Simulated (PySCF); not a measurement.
**PI (triplet) at other levels of theory**

Starting from one script, swap the method and compare what comes out for PI (triplet).

The runs use PySCF 2.14.0; each script names its method and basis.

3 further runs of the same task are left out: 2 for a known fault of the program, 1 that didn't finish.

### Step 1. The system as given

PI (triplet): 2 atoms, charge 0, spin multiplicity 3.

Bond lengths: P1–I2 2.375 Å.

### Step 2. The run that the others are compared with

input.py

```python
from pyscf import gto, scf, mp

mol = gto.M(
    atom='P 0 0 0; I 0 0 2.375',
    basis='3-21g',
    charge=0,
    spin=2,
    verbose=4,
)
mf = scf.UHF(mol)
mf.kernel()
mp.MP2(mf, frozen=23).kernel()
mf.dip_moment()
print('orbital energies (hartree):', [e[max(0, n-3):n+3].round(4) for e, n in zip(mf.mo_energy, mol.nelec)])
```

Started as:

```
$ OMP_NUM_THREADS=1 python input.py
```

The log of the run:

```text
PySCF version 2.14.0

[INPUT] verbose = 4
[INPUT] num. atoms = 2
[INPUT] num. electrons = 68
[INPUT] charge = 0
[INPUT] spin (= nelec alpha-beta = 2S) = 2
[INPUT] symmetry False subgroup None
[INPUT] Mole.unit = angstrom
[INPUT] Symbol           X                Y                Z      unit          X                Y                Z       unit  Magmom
[INPUT]  1 P      0.000000000000   0.000000000000   0.000000000000 AA    0.000000000000   0.000000000000   0.000000000000 Bohr   0.0
[INPUT]  2 I      0.000000000000   0.000000000000   2.375000000000 AA    0.000000000000   0.000000000000   4.488099545842 Bohr   0.0

nuclear repulsion = 177.135108497432
number of shells = 20
number of NR pGTOs = 108
number of NR cGTOs = 44
basis = 3-21g
ecp = {}

******** <class 'pyscf.scf.uhf.UHF'> ********
method = UHF
initial guess = minao
damping factor = 0
level_shift factor = 0
DIIS = <class 'pyscf.scf.diis.CDIIS'>
diis_start_cycle = 1
diis_space = 8
diis_damp = 0
SCF conv_tol = 1e-09
SCF conv_tol_grad = None
SCF max_cycles = 50
direct_scf = True
direct_scf_tol = 1e-13
number electrons alpha = 35  beta = 33
Set gradient conv threshold to 3.16228e-05
init E= -7208.23863579549
[... the frontier-level lines of each cycle are left out ...]

cycle= 1 E= -7226.27655737371  delta_E=  -18  |g|= 0.15  |ddm|= 1.37
cycle= 2 E= -7226.29409604461  delta_E= -0.0175  |g|= 0.047  |ddm|= 0.371
cycle= 3 E= -7226.2974311175  delta_E= -0.00334  |g|= 0.0223  |ddm|= 0.111
cycle= 4 E= -7226.29862064953  delta_E= -0.00119  |g|= 0.00911  |ddm|= 0.0771
cycle= 5 E= -7226.29898591536  delta_E= -0.000365  |g|= 0.00393  |ddm|= 0.0497
cycle= 6 E= -7226.29906205943  delta_E= -7.61e-05  |g|= 0.00217  |ddm|= 0.0261
cycle= 7 E= -7226.29909182005  delta_E= -2.98e-05  |g|= 0.00115  |ddm|= 0.0199
cycle= 8 E= -7226.29910250987  delta_E= -1.07e-05  |g|= 0.000343  |ddm|= 0.0169
cycle= 9 E= -7226.29910317234  delta_E= -6.62e-07  |g|= 5.92e-05  |ddm|= 0.00474
cycle= 10 E= -7226.2991031799  delta_E= -7.56e-09  |g|= 1.4e-05  |ddm|= 0.000362
cycle= 11 E= -7226.29910318033  delta_E= -4.26e-10  |g|= 2.96e-06  |ddm|= 7.27e-05
Extra cycle  E= -7226.29910318034  delta_E= -1.18e-11  |g|= 1.42e-06  |ddm|= 8.7e-06
converged SCF energy = -7226.29910318034  <S^2> = 2.0185372  2S+1 = 3.0123328

******** <class 'pyscf.mp.ump2.UMP2'> ********
nocc = (np.int64(12), np.int64(10)), nmo = (21, 21)
frozen orbitals 23
E(UMP2) = -7226.35537827685  E_corr = -0.0562750965123019
E(SCS-UMP2) = -7226.35502771926  E_corr = -0.0559245389223795
E_corr(same-spin) = -0.0133910502604416
E_corr(oppo-spin) = -0.0428840462518602
Dipole moment(X, Y, Z, Debye): -0.00000, -0.00000, -0.73312
orbital energies (hartree): [array([-0.4367, -0.3509, -0.3509,  0.0515,  0.5034,  0.5588]), array([-0.405 , -0.3926, -0.3926,  0.0249,  0.0249,  0.09  ])]
```

It took 0.82 s on 1 thread of Arm Neoverse V2, shared host; peak memory 0.12 GiB.

Base result: E(SCF) = -7226.299103 Eh, 11 cycles, E(MP2) − E(SCF) = -0.05628 Eh, ⟨S²⟩ = 2.019, μ = 0.73 D (of the SCF density).

No relativity is included for the heavy element. The bond length is a typed value, not an optimised one. The triplet is typed in the script; nothing here shows that it is the ground state.

### Step 3. RHF

Run 1 changes SCF type: UHF → RHF.

input.py

```python
from pyscf import gto, scf, mp

mol = gto.M(
    atom='P 0 0 0; I 0 0 2.375',
    basis='3-21g',
    charge=0,
    spin=2,
    verbose=4,
)
mf = scf.RHF(mol)
mf.kernel()
mp.MP2(mf, frozen=23).kernel()
mf.dip_moment()
print('orbital energies (hartree):', mf.mo_energy[..., max(0, mol.nelec[1]-3):mol.nelec[0]+3].round(4))
```

Started as:

```
$ OMP_NUM_THREADS=1 python input.py
```

The log of the run:

```text
[... 20 set-up lines left out, the same as in an earlier log ...]
******** <class 'pyscf.scf.rohf.ROHF'> ********
method = ROHF
[... 12 set-up lines left out, the same as in an earlier log ...]
num. doubly occ = 33  num. singly occ = 2
[... 1 set-up line left out, the same as in an earlier log ...]
init E= -7208.23863579549
  HOMO = -0.164657448543992  LUMO = 0.000790984374817505  gap/eV = 4.50208
cycle= 1 E= -7226.27655737371  delta_E=  -18  |g|= 0.188  |ddm|= 1.37
  HOMO = -0.206343536773755  LUMO = 0.0556233314349531  gap/eV = 7.12848
cycle= 2 E= -7226.29222025487  delta_E= -0.0157  |g|= 0.0582  |ddm|= 0.375
  HOMO = -0.16975712532854  LUMO = 0.0710616246567601  gap/eV = 6.55301
cycle= 3 E= -7226.29556910662  delta_E= -0.00335  |g|= 0.0361  |ddm|= 0.158
  HOMO = -0.177569217322999  LUMO = 0.0699239092974591  gap/eV = 6.73463
cycle= 4 E= -7226.29639714238  delta_E= -0.000828  |g|= 0.00789  |ddm|= 0.0633
  HOMO = -0.178113480210344  LUMO = 0.06883626304921  gap/eV = 6.71984
cycle= 5 E= -7226.29649116086  delta_E= -9.4e-05  |g|= 0.00226  |ddm|= 0.0283
  HOMO = -0.177782783440978  LUMO = 0.069104338808469  gap/eV = 6.71814
cycle= 6 E= -7226.29649730775  delta_E= -6.15e-06  |g|= 0.000377  |ddm|= 0.00824
  HOMO = -0.177790336532089  LUMO = 0.06901556694264  gap/eV = 6.71593
cycle= 7 E= -7226.29649740507  delta_E= -9.73e-08  |g|= 7.28e-05  |ddm|= 0.00101
  HOMO = -0.17780105040576  LUMO = 0.0690129289950886  gap/eV = 6.71615
cycle= 8 E= -7226.29649740905  delta_E= -3.97e-09  |g|= 4.42e-06  |ddm|= 0.00017
  HOMO = -0.177799417449392  LUMO = 0.0690130652634587  gap/eV = 6.71611
cycle= 9 E= -7226.29649740906  delta_E= -1.36e-11  |g|= 4.23e-07  |ddm|= 1.87e-05
  HOMO = -0.177799303089731  LUMO = 0.0690132338190964  gap/eV = 6.71611
Extra cycle  E= -7226.29649740906  delta_E= -2.73e-12  |g|= 2.86e-07  |ddm|= 1.55e-06
converged SCF energy = -7226.29649740906

WARN: RMP2 method does not support ROHF method. ROHF object is converted to UHF object and UMP2 method is called.

******** <class 'pyscf.mp.ump2.UMP2'> ********
nocc = (np.int64(12), np.int64(10)), nmo = (21, 21)
frozen orbitals 23
E(UMP2) = -7226.35388014286  E_corr = -0.0573827337934771
E(SCS-UMP2) = -7226.35355759612  E_corr = -0.0570601870613847
E_corr(same-spin) = -0.0136143386432167
E_corr(oppo-spin) = -0.0437683951502604
Dipole moment(X, Y, Z, Debye):  0.00000, -0.00000, -0.82657
orbital energies (hartree): [-0.4221 -0.4057 -0.4057 -0.1778 -0.1778  0.069   0.5133  0.5687]
```

Wall time 0.75 s (1 thread of Arm Neoverse V2, shared host).

This run: E(SCF) = -7226.296497 Eh (+0.0709 eV from the base), 9 cycles, E(MP2) − E(SCF) = -0.05738 Eh, μ = 0.83 D (of the SCF density).

On these ROHF orbitals the MP2 class gives a UMP2 expression without the singles term, not ROMP2.

### Step 4. Revpbe (UKS)

Run 2 changes functional: none (Hartree–Fock) → revpbe; SCF type: UHF → UKS; step after the SCF: mp2 → analyze.

input.py

```python
from pyscf import gto, dft

mol = gto.M(
    atom='P 0 0 0; I 0 0 2.375',
    basis='3-21g',
    charge=0,
    spin=2,
    verbose=4,
)
mf = dft.UKS(mol, xc='revpbe')
mf.kernel()
mf.analyze()
print('orbital energies (hartree):', [e[max(0, n-3):n+3].round(4) for e, n in zip(mf.mo_energy, mol.nelec)])
```

Started as:

```
$ OMP_NUM_THREADS=1 python input.py
```

The log of the run:

```text
[... 20 set-up lines left out, the same as in an earlier log ...]
******** <class 'pyscf.dft.uks.UKS'> ********
method = UKS
[... 13 set-up lines left out, the same as in an earlier log ...]
XC library pyscf.dft.libxc version 7.0.0
    S. Lehtola, C. Steigemann, M. J.T. Oliveira, and M. A.L. Marques.,  SoftwareX 7, 1–5 (2018)
XC functionals = revpbe
    Y. Zhang and W. Yang.,  Phys. Rev. Lett. 80, 890 (1998)
    J. P. Perdew, K. Burke, and M. Ernzerhof.,  Phys. Rev. Lett. 77, 3865 (1996)
    J. P. Perdew, K. Burke, and M. Ernzerhof.,  Phys. Rev. Lett. 78, 1396 (1997)
radial grids:
    Treutler-Ahlrichs [JCP 102, 346 (1995); DOI:10.1063/1.469408] (M4) radial grids
[... 1 set-up line left out, the same as in an earlier log ...]
becke partition: Becke, JCP 88, 2547 (1988); DOI:10.1063/1.454033
pruning grids: <function nwchem_prune>
grids dens level: 3
symmetrized grids: False
atomic radii adjust function: <function treutler_atomic_radii_adjust>
small_rho_cutoff = 0
[... 1 set-up line left out, the same as in an earlier log ...]
tot grids = 41144
init E= -7211.60934451478
[... the frontier-level lines of each cycle are left out ...]

cycle= 1 E= -7229.12524544148  delta_E= -17.5  |g|= 0.0931  |ddm|=  1.4
cycle= 2 E= -7229.12332605586  delta_E= 0.00192  |g|= 0.0876  |ddm|= 0.315
cycle= 3 E= -7229.12518549567  delta_E= -0.00186  |g|= 0.0691  |ddm|= 0.302
cycle= 4 E= -7229.13029750947  delta_E= -0.00511  |g|= 0.00286  |ddm|= 0.163
cycle= 5 E= -7229.13031040826  delta_E= -1.29e-05  |g|= 0.000539  |ddm|= 0.0112
cycle= 6 E= -7229.13031081078  delta_E= -4.03e-07  |g|= 0.000178  |ddm|= 0.00207
cycle= 7 E= -7229.13031084017  delta_E= -2.94e-08  |g|= 3.98e-05  |ddm|= 0.000565
cycle= 8 E= -7229.13031084221  delta_E= -2.04e-09  |g|= 1.58e-06  |ddm|= 0.000143
cycle= 9 E= -7229.13031084221  delta_E= -9.09e-13  |g|= 5.85e-07  |ddm|= 1.19e-05
Extra cycle  E= -7229.13031084221  delta_E= -9.09e-13  |g|= 1.47e-06  |ddm|= 4.6e-06
converged SCF energy = -7229.13031084221  <S^2> = 2.0024397  2S+1 = 3.001626
**** SCF Summaries ****
Total Energy =                       -7229.130310842211657
Nuclear Repulsion Energy =             177.135108497431588
One-electron Energy =               -10300.409495925181545
Two-electron Energy =                 2894.144076585539096
Two-electron Coulomb Energy =         3093.394405285036555
DFT Exchange-Correlation Energy =     -199.250328699497601
**** MO energy ****
                             alpha | beta                alpha | beta
MO #1   energy= -1155.92332978764  | -1155.9230405731   occ= 1 | 1
MO #2   energy= -174.409125073867  | -174.408926536834  occ= 1 | 1
MO #3   energy= -163.279555901364  | -163.279489074413  occ= 1 | 1
MO #4   energy= -163.27809005243   | -163.277673994077  occ= 1 | 1
MO #5   energy= -163.27809005243   | -163.277673994077  occ= 1 | 1
MO #6   energy= -75.8190079477345  | -75.8127558976766  occ= 1 | 1
MO #7   energy= -35.2210855096848  | -35.2208119680716  occ= 1 | 1
MO #8   energy= -30.4442685809929  | -30.4441659087912  occ= 1 | 1
MO #9   energy= -30.4397287889851  | -30.4392359762115  occ= 1 | 1
MO #10  energy= -30.4397287889851  | -30.4392359762114  occ= 1 | 1
MO #11  energy= -22.4851799122979  | -22.485016360543   occ= 1 | 1
MO #12  energy= -22.4838185616909  | -22.4835653855993  occ= 1 | 1
MO #13  energy= -22.4838185616908  | -22.4835653855992  occ= 1 | 1
MO #14  energy= -22.4808385303352  | -22.4803348372268  occ= 1 | 1
MO #15  energy= -22.4808381044865  | -22.4803344115421  occ= 1 | 1
MO #16  energy= -6.30527009678087  | -6.29883824286615  occ= 1 | 1
MO #17  energy= -6.17418833450443  | -6.1735023131867   occ= 1 | 1
MO #18  energy= -4.52318538240413  | -4.52234834023343  occ= 1 | 1
MO #19  energy= -4.52247156586769  | -4.51896133800824  occ= 1 | 1
MO #20  energy= -4.5201525560648   | -4.50921713869089  occ= 1 | 1
MO #21  energy= -4.52015255606476  | -4.50921713869081  occ= 1 | 1
MO #22  energy= -4.50874295689007  | -4.50780283164942  occ= 1 | 1
MO #23  energy= -4.5087429568899   | -4.5078028316493   occ= 1 | 1
MO #24  energy= -1.98191899090167  | -1.9814873587788   occ= 1 | 1
MO #25  energy= -1.97704931227509  | -1.97636120419706  occ= 1 | 1
MO #26  energy= -1.97704931227499  | -1.97636120419698  occ= 1 | 1
MO #27  energy= -1.96581480350598  | -1.96430889926993  occ= 1 | 1
MO #28  energy= -1.96581409724532  | -1.96430817859678  occ= 1 | 1
MO #29  energy= -0.671040797903827 | -0.655141205290617 occ= 1 | 1
MO #30  energy= -0.514966469905681 | -0.474065959354782 occ= 1 | 1
MO #31  energy= -0.31650514326899  | -0.297043443533754 occ= 1 | 1
MO #32  energy= -0.293072652816336 | -0.273385594917707 occ= 1 | 1
MO #33  energy= -0.293072652816317 | -0.273385594917698 occ= 1 | 1
MO #34  energy= -0.201841255995774 | -0.143659684546396 occ= 1 | 0
MO #35  energy= -0.201841255995756 | -0.143659684546366 occ= 1 | 0
MO #36  energy= -0.0860473677084692 | -0.0649894635636789 occ= 0 | 0
MO #37  energy= 0.303033986508147  | 0.313337964918533  occ= 0 | 0
MO #38  energy= 0.352860930405933  | 0.36295753072795   occ= 0 | 0
MO #39  energy= 0.357751618053496  | 0.367517962635302  occ= 0 | 0
MO #40  energy= 0.357751618053551  | 0.367517962635478  occ= 0 | 0
MO #41  energy= 0.405797353645859  | 0.424488318404096  occ= 0 | 0
MO #42  energy= 0.40823570689196   | 0.451804139459587  occ= 0 | 0
MO #43  energy= 0.408235706892117  | 0.451804139459709  occ= 0 | 0
MO #44  energy= 0.45014776303354   | 0.482865298329921  occ= 0 | 0

To work with the spin densities directly, `use mulliken_meta_spin()` only printing them here.

 ** Mulliken spin pop alpha/beta on meta-lowdin orthogonal AOs **
 ** Mulliken Spin Density (per AO)  **
spin_pop of  0 P 1s        0.00000
spin_pop of  0 P 2s       -0.00003
spin_pop of  0 P 3s        0.00326
spin_pop of  0 P 4s        0.00001
spin_pop of  0 P 2px       0.00013
spin_pop of  0 P 2py       0.00013
spin_pop of  0 P 2pz       0.00000
spin_pop of  0 P 3px       0.85723
spin_pop of  0 P 3py       0.85723
spin_pop of  0 P 3pz       0.03781
spin_pop of  0 P 4px       0.00042
spin_pop of  0 P 4py       0.00042
spin_pop of  0 P 4pz       0.00016
spin_pop of  1 I 1s        0.00000
spin_pop of  1 I 2s        0.00000
spin_pop of  1 I 3s        0.00000
spin_pop of  1 I 4s        0.00000
spin_pop of  1 I 5s        0.00228
spin_pop of  1 I 6s        0.00057
spin_pop of  1 I 2px       0.00000
spin_pop of  1 I 2py       0.00000
spin_pop of  1 I 2pz      -0.00000
spin_pop of  1 I 3px       0.00001
spin_pop of  1 I 3py       0.00001
spin_pop of  1 I 3pz      -0.00000
spin_pop of  1 I 4px       0.00007
spin_pop of  1 I 4py       0.00007
spin_pop of  1 I 4pz      -0.00002
spin_pop of  1 I 5px       0.14191
spin_pop of  1 I 5py       0.14191
spin_pop of  1 I 5pz      -0.04422
spin_pop of  1 I 6px       0.00022
spin_pop of  1 I 6py       0.00022
spin_pop of  1 I 6pz       0.00019
spin_pop of  1 I 3dxy      0.00000
spin_pop of  1 I 3dyz      0.00000
spin_pop of  1 I 3dz^2     0.00000
spin_pop of  1 I 3dxz      0.00000
spin_pop of  1 I 3dx2-y2   -0.00000
spin_pop of  1 I 4dxy     -0.00000
spin_pop of  1 I 4dyz      0.00001
spin_pop of  1 I 4dz^2     0.00000
spin_pop of  1 I 4dxz      0.00001
spin_pop of  1 I 4dx2-y2   -0.00000
 ** Mulliken Spin Density (per atom)  **
spin density of  0 P =      1.75677
spin density of  1 I =      0.24323
 ** Mulliken pop alpha/beta on meta-lowdin orthogonal AOs **
 ** Mulliken pop       alpha | beta **
pop of  0 P 1s        1.00000 | 1.00000
pop of  0 P 2s        0.99942 | 0.99945
pop of  0 P 3s        0.97748 | 0.97422
pop of  0 P 4s        0.00170 | 0.00169
pop of  0 P 2px       0.99987 | 0.99975
pop of  0 P 2py       0.99987 | 0.99975
pop of  0 P 2pz       0.99973 | 0.99973
pop of  0 P 3px       0.99955 | 0.14231
pop of  0 P 3py       0.99955 | 0.14231
pop of  0 P 3pz       0.45287 | 0.41507
pop of  0 P 4px       0.00055 | 0.00012
pop of  0 P 4py       0.00055 | 0.00012
pop of  0 P 4pz       0.00225 | 0.00208
pop of  1 I 1s        1.00000 | 1.00000
pop of  1 I 2s        0.99997 | 0.99997
pop of  1 I 3s        0.99984 | 0.99984
pop of  1 I 4s        0.99937 | 0.99937
pop of  1 I 5s        0.96029 | 0.95801
pop of  1 I 6s        0.00300 | 0.00242
pop of  1 I 2px       0.99999 | 0.99999
pop of  1 I 2py       0.99999 | 0.99999
pop of  1 I 2pz       0.99999 | 0.99999
pop of  1 I 3px       0.99992 | 0.99990
pop of  1 I 3py       0.99992 | 0.99990
pop of  1 I 3pz       0.99989 | 0.99990
pop of  1 I 4px       0.99964 | 0.99957
pop of  1 I 4py       0.99964 | 0.99957
pop of  1 I 4pz       0.99952 | 0.99954
pop of  1 I 5px       0.99983 | 0.85792
pop of  1 I 5py       0.99983 | 0.85792
pop of  1 I 5pz       0.60094 | 0.64516
pop of  1 I 6px       0.00066 | 0.00045
pop of  1 I 6py       0.00066 | 0.00045
pop of  1 I 6pz       0.00387 | 0.00368
pop of  1 I 3dxy      1.00000 | 1.00000
pop of  1 I 3dyz      1.00000 | 1.00000
pop of  1 I 3dz^2     0.99998 | 0.99998
pop of  1 I 3dxz      1.00000 | 1.00000
pop of  1 I 3dx2-y2    1.00000 | 1.00000
pop of  1 I 4dxy      1.00000 | 1.00000
pop of  1 I 4dyz      0.99999 | 0.99998
pop of  1 I 4dz^2     0.99988 | 0.99988
pop of  1 I 4dxz      0.99999 | 0.99998
pop of  1 I 4dx2-y2    1.00000 | 1.00000
In total            35.00000 | 33.00000
 ** Mulliken atomic charges   ( Nelec_alpha | Nelec_beta ) **
charge of  0P =     -0.11000  (     8.43338      6.67662 )
charge of  1I =      0.11000  (    26.56662     26.32338 )
Dipole moment(X, Y, Z, Debye):  0.00000, -0.00000,  0.52571
orbital energies (hartree): [array([-0.2931, -0.2018, -0.2018, -0.086 ,  0.303 ,  0.3529]), array([-0.297 , -0.2734, -0.2734, -0.1437, -0.1437, -0.065 ])]
```

Wall time 2.8 s (1 thread of Arm Neoverse V2, shared host); peak memory 0.2 GiB.

This run: E(SCF) = -7229.130311 Eh, 9 cycles, ⟨S²⟩ = 2.002, μ = 0.53 D (reversed against the base).

(Continued in part 2 of 3.)
